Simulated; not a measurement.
# BN: relaxation and properties

This session takes BN and sets out to relax cell and atoms and repeat the electronic structure at other levels of theory.

Program: an electronic-structure code. Level of theory: DFT PBE, scalar-relativistic, plane waves, PAW. These are calculated values, not measurements.

## (1) The system as given

It takes space group Cm (No. 8, monoclinic). The conventional cell has a = 13.109 Å, b = 2.512 Å, c = 4.399 Å, α = 90.00°, β = 90.52°, γ = 90.00°. B (site symmetry m) is surrounded by 3 N at 1.43 to 1.54 Å. Around B (site symmetry m) lie 3 N at 1.44 to 1.48 Å. Around B (site symmetry m) lie 3 N at 1.44 to 1.52 Å. B (site symmetry m) has 4 N at 1.53 to 1.57 Å as nearest neighbours. N (site symmetry m) is surrounded by 4 B at 1.52 to 1.57 Å. N (site symmetry m) has 3 B at 1.43 to 1.56 Å as nearest neighbours. N (site symmetry m) has 3 B at 1.44 to 1.53 Å as nearest neighbours. Around N (site symmetry m) lie 3 B at 1.44 to 1.48 Å.

Structure file:

```xyz
8
Lattice="6.5545 -1.2560 0.0000 6.5545 1.2560 0.0000 -0.0398 0.0000 4.3983" Properties=species:S:1:pos:R:3 pbc="T T T"
B    -0.0387    0.0000    4.3932
B     2.6049    0.0000    1.8812
B    11.3340    0.0000    1.6739
B     6.9480    0.0000    2.1916
N    12.8432    0.0000    1.5091
N     6.6016    0.0000    3.7085
N     8.4625    0.0000    1.9520
N     4.0783    0.0000    1.7288
```

Source of the structure: the Materials Project (structure only).

## (2) A first look at the start

input.yaml reads:

```yaml
crystal:
  lattice:
    - [6.554491, -1.255991, 0.0]
    - [6.554491, 1.255991, 0.0]
    - [-0.039836, 0.0, 4.398323]
  atoms:
    - { symbol: B, position: [8.3e-05, 8.3e-05, 0.998824] }
    - { symbol: B, position: [0.200011, 0.200011, 0.427702] }
    - { symbol: B, position: [0.865753, 0.865753, 0.380575] }
    - { symbol: B, position: [0.531531, 0.531531, 0.498282] }
    - { symbol: "N", position: [0.980768, 0.980768, 0.343106] }
    - { symbol: "N", position: [0.506155, 0.506155, 0.843164] }
    - { symbol: "N", position: [0.646895, 0.646895, 0.443798] }
    - { symbol: "N", position: [0.312302, 0.312302, 0.393049] }
basis:
  ecutwfc: 420
kpoints:
  mp_grid: { grid: [8, 8, 4] }
hamiltonian:
  xc: pbe
scf:
  occupations: { method: gaussian, width: 0.1 }
output:
  forces: true
  stress: true
  eigenvalues: true
```

Started as:

```sh
dft run input.yaml --threads 2 --pin off --max-ram 5120MiB --backend cpu --events-out ev --progress --plain --runs-dir out
```

Log:

```text
[... 34 lines left out ...]
SCF 1 converged in 7 iterations: F = -2168.616814 eV  dr2 = 7.20e-8
SCF converged after 7 iterations
Free energy (F): -2168.616814 eV
Harris-Foulkes:  -2168.616814 eV  (|F-HF|=7.62e-8)
Internal energy: -2168.616814 eV  (E = F + TS)
E sigma→0 (E₀):  -2168.616814 eV
Fermi energy:    6.433468 eV
--- Per-component energies (eV) ---
  E_band       = -74.921082
  E_kinetic    = 732.445415
  E_local      = -1665.230574  (includes V_loc(G=0)·N_el)
  E_nonlocal   = 229.586036
  E_hartree    = 588.511853
  E_xc         = -369.130773
  E_vxc        = -458.205126  (∫ρ·V_xc dr)
  E_paw        = -826.507888  (= ΣΔE_a)
  E_vpaw       = -90.539649  (= ΣTr[D̂ρ^β])
  E_aug_tail   = 0.000408  (compensation charges beyond the density's cutoff)
  E_ewald      = -858.291291
  E_smearing   = -0.000000  (= −TS)
  E_closure    = -0.000000  (closes the sum)
  Σ components = -2168.616814   (vs F -2168.616814, Δ=0.00e0)
--- Forces (eV/Å), atoms counted from 1 ---
  atom   1  B     -0.00200540     0.00000000     0.00722332
  atom   2  B      0.00088786     0.00000000     0.00370747
  atom   3  B      0.00117979     0.00000000    -0.00323988
  atom   4  B      0.00020784     0.00000000     0.00213471
  atom   5  N      0.00247579     0.00000000    -0.00007443
  atom   6  N      0.00108999     0.00000000    -0.01148470
  atom   7  N     -0.00729805     0.00000000     0.00513561
  atom   8  N      0.00346380     0.00000000    -0.00341752
  max |Σ_I F_I| component: 1.54e-5 eV/Å
--- Stress (GPa, compression-positive) ---
       -0.066331       0.000000       0.008291
        0.000000      -0.131546       0.000000
        0.008316       0.000000       0.021133
  P = ⅓ Tr σ = -0.0589 GPa (-0.589 kbar)
--- Band table (eV; the first three rows and the last of 78) ---
  k-point 0: bands = ["-13.6692", "-11.7161", "-10.6287", "-9.9179", "-4.2430", "-2.4464", "-1.7069", "0.8435", "0.8488", "1.1641", "1.5606", "2.2417", "2.4936", "3.8859", "4.2743", "4.2808", "9.6703", "11.0750", "12.1350", "13.7461", "14.2958", "14.8812", "15.0675"]
  k-point 1: bands = ["-13.4691", "-11.6883", "-10.7788", "-10.3735", "-3.2262", "-2.3635", "-1.5798", "0.3985", "0.7414", "0.9586", "1.2814", "2.3457", "2.8534", "3.4801", "3.9024", "4.0301", "10.6096", "11.0115", "12.1002", "14.0530", "14.5368", "14.9737", "15.4442"]
  k-point 2: bands = ["-13.1978", "-11.5843", "-11.3525", "-10.4741", "-2.4785", "-1.9082", "-1.2388", "-0.1396", "0.8858", "1.0171", "1.1669", "1.6631", "1.9765", "3.6109", "3.8028", "4.0572", "10.7106", "12.1572", "12.6482", "14.1509", "14.2759", "14.9736", "15.4188"]
  k-point 77: bands = ["-12.9852", "-12.1479", "-11.4927", "-9.7346", "-4.1259", "-1.4220", "-0.3237", "0.3509", "0.8431", "1.2620", "1.6443", "1.8563", "2.5612", "2.6949", "3.1218", "3.3461", "10.8635", "11.8069", "13.1189", "14.0882", "14.5813", "15.1883", "15.5114"]
```

Wall time 7.1 s (2 threads of Intel Xeon Platinum 8259CL at 2.50GHz (Skylake/Cascade Lake), shared host); peak memory 0.41 GiB.

From the probe: pressure -0.1 GPa, largest force 0.01 eV/Å, gap on this mesh 1.58 eV. By this gap the next run takes a mesh of 12×12×6 and a smearing of 0.02 eV.

## (3) Relaxing cell and atoms

Edit input.yaml of step 2 so:

```diff
@@ -17,3 +17,3 @@
 kpoints:
-  mp_grid: { grid: [8, 8, 4] }
+  mp_grid: { grid: [12, 12, 6] }
 hamiltonian:
@@ -21,3 +21,3 @@
 scf:
-  occupations: { method: gaussian, width: 0.1 }
+  occupations: { method: gaussian, width: 0.02 }
 output:
@@ -26 +26,6 @@
   eigenvalues: true
+relax:
+  adjacent_minimum: "off"
+  f_tol: 0.005
+  max_steps: 80
+  cell: { stress_tol: 0.05 }
```

Started as:

```sh
dft run input.yaml --threads 2 --pin off --max-ram 5120MiB --backend cpu --events-out ev --progress --plain --runs-dir out
```

Log:

```text
Warning: RAYON_NUM_THREADS=2 ignored (pool sized by the plan → 2); use --threads N
basis.fft_grid_basis auto: the FFT boxes are laid along the combinations [[1, -1, 0], [0, 1, 0], [0, 0, 1]] of the cell's own vectors, 2.512, 6.674 and 4.399 Å long. The dense box has 18×45×30 points. Along the cell's own vectors, as sized, it would have 45×45×30, 2.50 times as many. Of the 2 symmetry operations that the crystal satisfies within crystal.symmetry.tolerance (time reversal apart; of a slab, those that keep its plane) the dense box along the cell's own vectors carries 2, and the one as laid loses 1 of those. basis.fft_grid_basis: typed keeps the cell's own vectors: state it where this run's energies or levels are differenced outside the engine with another run's, or held beside a run that keeps those vectors.
Engine: dft, x86_64-unknown-linux-gnu
Pseudopotentials: kind: paw
Pseudopotential: B, paw, valence charge 3, recommended cutoff 420 eV (normal), B.paw
Pseudopotential: N, paw, valence charge 5, recommended cutoff 420 eV (normal), N.paw
Functional definition: PBE
  parameter kappa = 0.804
  parameter beta = 0.06672455060314922
  exchange = pbe_x(kappa = kappa, mu = beta*pi^2/3)
  correlation = pbe_c(beta = beta)
Crystal: 8 atoms, lattice volume = 72.417 Å³
Basis set: ecut = 420 eV, 1447 PW (Γ), FFT grids on a1−a2, a2, a3, exchange–correlation on 36×90×60 points (8 copies of the dense FFT grid, shifted against one another)
Bands: 24, of which v1, the nominal top of the filled ones, is band 16 counted from 1 (15 counted from 0)
Symmetry: 2 space group operations
Space group: Cm (ITA 8), of the structure as read, at distance tolerance 4.2e-5 Å
k-points: 242 of 864 (time reversal used)
Non-local potential: B, projectors of the file, l = 0: 2, l = 1: 2, l = 2: 1
Non-local potential: N, projectors of the file, l = 0: 2, l = 1: 2, l = 2: 1
PAW form: soft (Blöchl's): semilocal exchange-correlation on the pseudo side does not see the compensation charge
PAW one-centre angular grid: B, 110 points (default); XC on 64 Gauss nodes
PAW one-centre angular grid: N, 110 points (default); XC on 64 Gauss nodes
Initial density: superposition of atomic densities (neutral atoms: chi_scale 0, normalization atom), corrected by the library's trained network
Initial wavefunctions: pseudopotential atomic-orbital guess
Functional: x = pbe(κ = 0.804, μ = 0.2195149727645171), c = pbe(β = 0.06672455060314922)
SCF iter   1: F=—  HF=-2168.624939 eV  |F-HF|=—  |Δ(HF+E_count)|=         —  Δρ=5.04e-3  dr2=4.41e-2  ethr=1.77e-3  ⟨swp⟩=6.4  Hψ=29698  notcnv=0  defer=7
preconditioner: auto → none  [insulator: Δε(μ)=1.759 eV  Ē_g=15.787 eV  σ=0.020 eV  W_gap=1.00  n_scr=12 (ndim 8)  ℏωp=24.7 eV  f_vac=0.135  D(μ)=0.00/eV (n_scr^D=0)  ε∞_Penn≈3.4]
SCF iter   2: F=—  HF=-2168.620278 eV  |F-HF|=—  |Δ(HF+E_count)|=   4.66e-3  Δρ=4.04e-3  dr2=1.78e-2  ethr=1.38e-4  ⟨swp⟩=3.4  Hψ=12575  notcnv=0  defer=729
SCF iter   3: F=—  HF=-2168.616246 eV  |F-HF|=—  |Δ(HF+E_count)|=   4.03e-3  Δρ=1.50e-3  dr2=7.76e-4  ethr=5.55e-5  ⟨swp⟩=2.5  Hψ=8802  notcnv=0  defer=729
SCF iter   4: F=—  HF=-2168.616745 eV  |F-HF|=—  |Δ(HF+E_count)|=   4.99e-4  Δρ=5.12e-4  dr2=1.46e-4  ethr=2.43e-6  ⟨swp⟩=2.0  Hψ=9093  notcnv=0  defer=729
SCF iter   5: F=—  HF=-2168.616774 eV  |F-HF|=—  |Δ(HF+E_count)|=   2.89e-5  Δρ=1.30e-4  dr2=6.44e-6  ethr=4.55e-7  ⟨swp⟩=2.1  Hψ=8243  notcnv=0  defer=729
SCF iter   6: F=—  HF=-2168.616849 eV  |F-HF|=—  |Δ(HF+E_count)|=   7.49e-5  Δρ=5.35e-5  dr2=1.73e-6  ethr=2.01e-8  ⟨swp⟩=2.0  Hψ=9536  notcnv=0  defer=729
SCF iter   7: F=-2168.616849 eV  HF=-2168.616849 eV  |F-HF|=7.52e-8  |Δ(HF+E_count)|=   4.15e-7  Δρ=1.34e-5  dr2=6.95e-8  ethr=3.13e-10  ⟨swp⟩=9.5  Hψ=30404  notcnv=0
SCF 1 converged in 7 iterations: F = -2168.616849 eV  dr2 = 6.95e-8
relax step   1: F+E_penalty+E_count = -2168.61684902 eV  Δ(F+E_penalty+E_count) = +0.000e0 eV  max|allowed force component| = 9.867e-3 eV/Å  Δτ_max = 0.0000 Å  P = -0.061 GPa  Ω = 72.417 Å³  (7 SCF iters, dr2 threshold 1.00e-7 eV, accepted)
Crystal: 8 atoms, lattice volume = 72.405 Å³
Basis set: ecut = 420 eV, 1443 PW (Γ), FFT grids on a1−a2, a2, a3, exchange–correlation on 36×90×60 points (8 copies of the dense FFT grid, shifted against one another)
Initial density: handed on by an earlier stage of this run
Initial wavefunctions: those handed on with the density
iter 1 solved again at ethr=1.02e-7 eV; its pass at ethr=3.10e-3 eV (dr2=3.26e-5 eV) is discarded
SCF iter   1: F=—  HF=-2168.616854 eV  |F-HF|=—  |Δ(HF+E_count)|=         —  Δρ=2.46e-4  dr2=3.46e-5  ethr=1.02e-7  ⟨swp⟩=2.5  Hψ=31468  notcnv=0
preconditioner: auto → none  [insulator: Δε(μ)=1.581 eV  Ē_g=15.775 eV  σ=0.020 eV  W_gap=1.00  n_scr=12 (ndim 8)  ℏωp=24.7 eV  f_vac=0.135  D(μ)=0.00/eV (n_scr^D=0)  ε∞_Penn≈3.4]
SCF iter   2: F=—  HF=-2168.616914 eV  |F-HF|=—  |Δ(HF+E_count)|=   5.98e-5  Δρ=9.38e-5  dr2=2.82e-6  ethr=1.02e-7  ⟨swp⟩=2.2  Hψ=8078  notcnv=0
SCF iter   3: F=—  HF=-2168.616914 eV  |F-HF|=—  |Δ(HF+E_count)|=   3.34e-7  Δρ=3.59e-5  dr2=5.86e-7  ethr=8.82e-9  ⟨swp⟩=2.1  Hψ=8515  notcnv=0
SCF iter   4: F=—  HF=-2168.616914 eV  |F-HF|=—  |Δ(HF+E_count)|=   1.26e-8  Δρ=1.53e-5  dr2=1.07e-7  ethr=1.83e-9  ⟨swp⟩=2.0  Hψ=9024  notcnv=0
SCF iter   5: F=-2168.616914 eV  HF=-2168.616914 eV  |F-HF|=2.22e-9  |Δ(HF+E_count)|=   7.73e-9  Δρ=4.41e-6  dr2=8.71e-9  ethr=7.95e-11  ⟨swp⟩=5.0  Hψ=18819  notcnv=0
SCF 2 converged in 5 iterations: F = -2168.616914 eV  dr2 = 8.71e-9
relax step   2: F+E_penalty+E_count = -2168.61691375 eV  Δ(F+E_penalty+E_count) = -6.473e-5 eV  max|allowed force component| = 4.619e-3 eV/Å  Δτ_max = 0.0016 Å  P = -0.023 GPa  Ω = 72.405 Å³  energy of the carried Pulay correction = +4.637e-5 eV  (5 SCF iters, dr2 threshold 2.54e-8 eV, accepted)
Initial wavefunctions: pseudopotential atomic-orbital guess (no wavefunctions were taken with the density)
iter 1 solved again at ethr=6.63e-8 eV; its pass at ethr=3.10e-3 eV (dr2=2.12e-5 eV) is discarded
SCF iter   1: F=—  HF=-2168.616802 eV  |F-HF|=—  |Δ(HF+E_count)|=         —  Δρ=5.20e-6  dr2=8.76e-9  ethr=6.63e-8  ⟨swp⟩=3.3  Hψ=47922  notcnv=0
SCF iter   2: F=—  HF=-2168.616872 eV  |F-HF|=—  |Δ(HF+E_count)|=   6.96e-5  Δρ=2.36e-6  dr2=1.36e-9  ethr=2.74e-11  ⟨swp⟩=3.0  Hψ=12392  notcnv=0
SCF iter   3: F=—  HF=-2168.616872 eV  |F-HF|=—  |Δ(HF+E_count)|=   1.48e-9  Δρ=1.20e-6  dr2=3.40e-10  ethr=4.25e-12  ⟨swp⟩=2.1  Hψ=8707  notcnv=0
SCF iter   4: F=—  HF=-2168.616872 eV  |F-HF|=—  |Δ(HF+E_count)|=  6.06e-10  Δρ=3.64e-7  dr2=1.21e-10  ethr=1.06e-12  ⟨swp⟩=2.0  Hψ=9298  notcnv=0
SCF iter   5: F=-2168.616872 eV  HF=-2168.616872 eV  |F-HF|=1.36e-12  |Δ(HF+E_count)|=  2.46e-11  Δρ=6.81e-8  dr2=2.54e-12  ethr=1.00e-12  ⟨swp⟩=4.7  Hψ=18758  notcnv=0
SCF 3 converged in 5 iterations: F = -2168.616872 eV  dr2 = 2.54e-12
relax step   3: F+E_penalty+E_count = -2168.61687152 eV  Δ(F+E_penalty+E_count) = +4.223e-5 eV  max|allowed force component| = 4.629e-3 eV/Å  Δτ_max = 0.0000 Å  P = -0.025 GPa  Ω = 72.405 Å³  stress off target by 6.83e-2 GPa  SCF on the basis re-selected at this cell (its energy is not comparable with the rows above)  (5 SCF iters)
basis re-selected at this cell: Δ(F+E_penalty+E_count) = +4.223e-5 eV, ΔP = -0.001 GPa vs the last step (what re-selecting the basis moved, of the pressure what is left beyond the Pulay correction that the steps carried, after the strain that the cell walked since its last selection, with what the two solves' SCF thresholds leave and, on support functions, any second-order correction that the steps lacked; it is no measure of the basis error at this ecutwfc). This SCF's stress stands 6.83e-2 GPa from its target on what of the cell is left free (relax.cell.stress_tol is 5.00e-2 GPa) and its largest allowed force component is 4.63e-3 eV/Å (relax.f_tol is 5.00e-3 eV/Å): not within both, so this SCF does not close the relaxation
Crystal: 8 atoms, lattice volume = 72.399 Å³
iter 1 solved again at ethr=1.99e-8 eV; its pass at ethr=3.10e-3 eV (dr2=6.38e-6 eV) is discarded
SCF iter   1: F=—  HF=-2168.616830 eV  |F-HF|=—  |Δ(HF+E_count)|=         —  Δρ=1.05e-4  dr2=6.76e-6  ethr=1.99e-8  ⟨swp⟩=2.5  Hψ=30450  notcnv=0
preconditioner: auto → none  [insulator: Δε(μ)=1.582 eV  Ē_g=15.776 eV  σ=0.020 eV  W_gap=1.00  n_scr=12 (ndim 8)  ℏωp=24.7 eV  f_vac=0.135  D(μ)=0.00/eV (n_scr^D=0)  ε∞_Penn≈3.4]
SCF iter   2: F=—  HF=-2168.616898 eV  |F-HF|=—  |Δ(HF+E_count)|=   6.80e-5  Δρ=3.83e-5  dr2=5.04e-7  ethr=1.99e-8  ⟨swp⟩=2.0  Hψ=8231  notcnv=0
SCF iter   3: F=—  HF=-2168.616898 eV  |F-HF|=—  |Δ(HF+E_count)|=   9.19e-9  Δρ=1.49e-5  dr2=8.91e-8  ethr=1.57e-9  ⟨swp⟩=2.1  Hψ=8972  notcnv=0
SCF iter   4: F=—  HF=-2168.616898 eV  |F-HF|=—  |Δ(HF+E_count)|=  4.23e-11  Δρ=6.25e-6  dr2=1.87e-8  ethr=2.78e-10  ⟨swp⟩=2.0  Hψ=9007  notcnv=0
SCF iter   5: F=-2168.616898 eV  HF=-2168.616898 eV  |F-HF|=2.17e-9  |Δ(HF+E_count)|=  1.42e-10  Δρ=2.05e-6  dr2=3.25e-9  ethr=3.65e-11  ⟨swp⟩=4.4  Hψ=18044  notcnv=0
SCF 4 converged in 5 iterations: F = -2168.616898 eV  dr2 = 3.25e-9
relax step   4: F+E_penalty+E_count = -2168.61689832 eV  Δ(F+E_penalty+E_count) = -2.680e-5 eV  max|allowed force component| = 1.884e-3 eV/Å  Δτ_max = 0.0007 Å  P = +0.005 GPa  Ω = 72.399 Å³  energy of the carried Pulay correction = +2.199e-5 eV  (5 SCF iters, dr2 threshold 1.17e-8 eV, accepted)
iter 1 solved again at ethr=6.58e-8 eV; its pass at ethr=3.10e-3 eV (dr2=2.11e-5 eV) is discarded
SCF iter   1: F=—  HF=-2168.616821 eV  |F-HF|=—  |Δ(HF+E_count)|=         —  Δρ=4.16e-6  dr2=3.82e-9  ethr=6.58e-8  ⟨swp⟩=3.3  Hψ=47949  notcnv=0
eigensolver tolerance schedule: the retry pair's looser diagonalisation over-reported the residual by 5511.81 of it (diagonalisation noise at 0.13 of the residual, at the tolerance the schedule requests for it); recorded, not acted on — ethr = c·dr2/N_el stays at c = 1.0e-1
SCF iter   2: F=—  HF=-2168.616892 eV  |F-HF|=—  |Δ(HF+E_count)|=   7.10e-5  Δρ=2.19e-6  dr2=1.55e-9  ethr=1.19e-11  ⟨swp⟩=3.0  Hψ=12930  notcnv=0
SCF iter   3: F=—  HF=-2168.616892 eV  |F-HF|=—  |Δ(HF+E_count)|=   2.70e-8  Δρ=1.44e-6  dr2=1.64e-10  ethr=4.85e-12  ⟨swp⟩=2.3  Hψ=8354  notcnv=0
SCF iter   4: F=-2168.616892 eV  HF=-2168.616892 eV  |F-HF|=3.56e-9  |Δ(HF+E_count)|=   2.95e-8  Δρ=4.73e-7  dr2=1.93e-11  ethr=1.00e-12  ⟨swp⟩=5.0  Hψ=20903  notcnv=0
SCF 5 converged in 4 iterations: F = -2168.616892 eV  dr2 = 1.93e-11
relax step   5: F+E_penalty+E_count = -2168.61689224 eV  Δ(F+E_penalty+E_count) = +6.082e-6 eV  max|allowed force component| = 1.876e-3 eV/Å  Δτ_max = 0.0000 Å  P = +0.005 GPa  Ω = 72.399 Å³  stress off target by 9.07e-3 GPa  SCF on the basis re-selected at this cell (its energy is not comparable with the rows above)  (4 SCF iters)
basis re-selected at this cell: Δ(F+E_penalty+E_count) = +6.082e-6 eV, ΔP = -0.000 GPa vs the last step (what re-selecting the basis moved, of the pressure what is left beyond the Pulay correction that the steps carried, after the strain that the cell walked since its last selection, with what the two solves' SCF thresholds leave and, on support functions, any second-order correction that the steps lacked; it is no measure of the basis error at this ecutwfc). This SCF's stress stands 9.07e-3 GPa from its target on what of the cell is left free (relax.cell.stress_tol is 5.00e-2 GPa) and its largest allowed force component is 1.88e-3 eV/Å (relax.f_tol is 5.00e-3 eV/Å): within both
SCF converged after 4 iterations
Free energy (F): -2168.616892 eV
Harris-Foulkes:  -2168.616892 eV  (|F-HF|=3.56e-9)
Internal energy: -2168.616892 eV  (E = F + TS)
E sigma→0 (E₀):  -2168.616892 eV
Fermi energy:    6.434936 eV
--- Per-component energies (eV) ---
  E_band       = -74.876052
  E_kinetic    = 732.505197
  E_local      = -1665.242771  (includes V_loc(G=0)·N_el)
  E_nonlocal   = 229.594437
  E_hartree    = 588.518605
  E_xc         = -369.145952
  E_vxc        = -458.224945  (∫ρ·V_xc dr)
  E_paw        = -826.513163  (= ΣΔE_a)
  E_vpaw       = -90.545587  (= ΣTr[D̂ρ^β])
  E_aug_tail   = 0.000408  (compensation charges beyond the density's cutoff)
  E_ewald      = -858.333652
  E_smearing   = -0.000000  (= −TS)
  E_closure    = 0.000000  (closes the sum)
  Σ components = -2168.616892   (vs F -2168.616892, Δ=0.00e0)
--- Forces (eV/Å), atoms counted from 1 ---
  atom   1  B     -0.00007509     0.00000000     0.00187571
  atom   2  B      0.00152871    -0.00000000     0.00166725
  atom   3  B     -0.00022998    -0.00000000    -0.00036240
  atom   4  B      0.00117528    -0.00000000    -0.00092845
  atom   5  N     -0.00056926     0.00000000     0.00000277
  atom   6  N      0.00017002     0.00000000    -0.00128403
  atom   7  N     -0.00077382     0.00000000    -0.00109275
  atom   8  N     -0.00122620     0.00000000     0.00012217
  max |Σ_I F_I| component: 3.25e-7 eV/Å
--- Stress (GPa, compression-positive) ---
        0.005671       0.000000      -0.001651
        0.000000       0.009071      -0.000000
       -0.001625      -0.000000       0.000819
  P = ⅓ Tr σ = 0.0052 GPa (0.052 kbar)
--- Band table (eV; the first three rows and the last of 242) ---
  k-point 0: bands = ["-13.6694", "-11.7147", "-10.6279", "-9.9193", "-4.2440", "-2.4453", "-1.7060", "0.8478", "0.8511", "1.1691", "1.5614", "2.2441", "2.4983", "3.8847", "4.2742", "4.2849", "9.6732", "11.0718", "12.1419", "13.7524", "14.3026", "14.8836", "15.0717", "15.2982"]
  k-point 1: bands = ["-13.5754", "-11.7029", "-10.6651", "-10.1894", "-3.7373", "-2.4107", "-1.6524", "0.6879", "0.9114", "0.9443", "1.2120", "2.4352", "2.8234", "3.7733", "3.8938", "4.1572", "10.1441", "11.0300", "12.0376", "13.9101", "14.4708", "15.1455", "15.3027", "15.4067"]
  k-point 2: bands = ["-13.3465", "-11.6614", "-11.0082", "-10.4498", "-2.7413", "-2.2560", "-1.4668", "0.0989", "0.6687", "0.9986", "1.4122", "2.2260", "2.2884", "3.5428", "3.9175", "3.9541", "10.7765", "11.3583", "12.3451", "14.0740", "14.5017", "14.9275", "15.4883", "15.7434"]
  k-point 241: bands = ["-12.9857", "-12.1468", "-11.4934", "-9.7333", "-4.1246", "-1.4218", "-0.3253", "0.3511", "0.8472", "1.2610", "1.6491", "1.8549", "2.5659", "2.6993", "3.1245", "3.3504", "10.8702", "11.8078", "13.1189", "14.0937", "14.5869", "15.1929", "15.5196", "15.7113"]
--- Relaxed structure (3 steps of the walk, 3 accepted, 2 SCFs on fresh bases) ---
  F+E_penalty+E_count = -2168.61689224 eV   max|allowed force component| = 1.876e-3 eV/Å   (the final SCF, on the basis selected at the relaxed cell)
  cell:  # Å, volume = 72.3992 Å³
    - [6.5530696061550495, -1.255751436593709, -0.0025829303978580744]
    - [6.5530696061550495, 1.255751436593709, -0.0025829303978580744]
    - [-0.04156060981807602, 0.0, 4.399032700306299]
  atoms:
    - { symbol: B, position: [6.073168397006685e-5, 6.073168397006685e-5, 0.9988096830308403] }
    - { symbol: B, position: [0.20002370228183428, 0.20002370228183428, 0.4279473356220813] }
    - { symbol: B, position: [0.8657683532800241, 0.8657683532800241, 0.3802261975613969] }
    - { symbol: B, position: [0.5315336211628592, 0.5315336211628592, 0.4983805815991497] }
    - { symbol: N, position: [0.9807927762662992, 0.9807927762662992, 0.3430075610428709] }
    - { symbol: N, position: [0.5061113525349459, 0.5061113525349459, 0.8430994090691434] }
    - { symbol: N, position: [0.6468997612234106, 0.6468997612234106, 0.4443189122985816] }
    - { symbol: N, position: [0.31230770156665627, 0.31230770156665627, 0.39271031977593507] }
```

Run time: 1.8 min. Hardware: 2 threads of Intel Xeon Platinum 8259CL at 2.50GHz (Skylake/Cascade Lake), shared host; peak memory 0.68 GiB.

Relaxation path:

```
step  energy from step 1 (eV/cell)  largest force component (eV/Å)  pressure (GPa)  volume (Å³)
   1                        0.0000                          0.0099           -0.06        72.42
   2                       -0.0001                          0.0046           -0.02        72.41
   3                        0.0000                          0.0046           -0.02        72.41
   4                        0.0000                          0.0019            0.01        72.40
   5                        0.0000                          0.0019            0.01        72.40
```

Step 1 is the start. Steps 3, 5 each repeat the geometry before them on a plane-wave basis chosen anew, so the energy can jump there without any move.

Lengths and angles in the start's conventional setting:

|  | before | after | change |
| --- | --- | --- | --- |
| a (Å) | 13.109 | 13.106 | 0.0 % |
| b (Å) | 2.512 | 2.512 | 0.0 % |
| c (Å) | 4.399 | 4.399 | 0.0 % |
| β (°) | 90.52 | 90.56 | 0.0 % |
| volume (Å³/atom) | 9.05 | 9.05 | 0.0 % |
| shortest distance (Å) | 1.433 | 1.433 | 0.0 % |
| space group (0.01 Å) | Cm | Cm | same |

Forces and stress were held to the start's 2 operations: a distortion of lower symmetry was not tested.

[end of part 1 of 2]
